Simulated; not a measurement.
Crystal: CoMo.

```
Mo Co
1.0
     2.69493    0.00000    0.00000
    -1.34746    2.33388    0.00000
     0.00000    0.00000    4.18362
Mo Co
1 1
Direct
  0.33333 0.66667 0.00000
  0.66667 0.33333 0.50000
```

The cell comes from a database or a generator and needn't be the stable form of this composition.

| Item | Value |
| --- | --- |
| Program | unnamed code |
| Task | relaxation of cell and atoms |
| Functional | HSEsol |
| Potentials or basis | built-in PAW |
| Cutoff | 420 eV (not typed: the program's choice for these potentials) |
| k mesh | 6 × 6 × 4 |
| Occupations | fermi-dirac, width 0.05 eV |
| Spin | collinear spin, ferromagnetic start |
| Starting moments | [1.0, 2.0] μB |

At the start: volume 13.16 Å³/atom.

**Question.** How do energy, volume and symmetry change on relaxing?

**Answer.** It ends after 10 steps and the volume is 13.03 Å³/atom (-1.0 %); space group P-6m2 (No. 187, to 0.05 Å); moment 1.47 μB per cell.

Step by step:
```
step  energy change (eV)  largest force (eV/Å)  volume (Å³)
   1              0.0000                0.0000        26.31
   2             -0.0267                0.0000        25.84
   3             -0.0271                0.0000        26.03
   4             -0.0273                0.0000        26.02
   5             -0.0275                0.0000        26.06
   6             -0.0280                0.0000        26.09
   7             -0.0287                0.0000        26.13
   8             -0.0289                0.0000        26.07
   9             -0.0289                0.0000        26.06
  10             -0.0284                0.0000        26.06
```

Final structure:
```
Mo Co
1.0
     2.64089    0.00000    0.00000
    -1.32045    2.28708    0.00000
     0.00000    0.00000    4.31472
Mo Co
1 1
Direct
  0.33333 0.66667 0.00000
  0.66667 0.33333 0.50000
```

Caveat: the k mesh is coarse (spacing up to 0.45 Å⁻¹), so the values aren't converged, least of all with exact exchange; the magnetic or orbital state may not be the lowest; the plane-wave basis is chosen anew once the cell has moved, so the energies of steps on either side of that aren't comparable; the PAW data sets come from PBE, with cores solved anew for the run's functional, which leaves a small shift of forces and pressure.

The HSEsol cell relaxation behind this (2 atoms in its input) took 6.3 min on one NVIDIA H100 GPU, with 2 threads of AMD EPYC 7R13 (Zen 3). The host was shared with other jobs. The program was a development build.
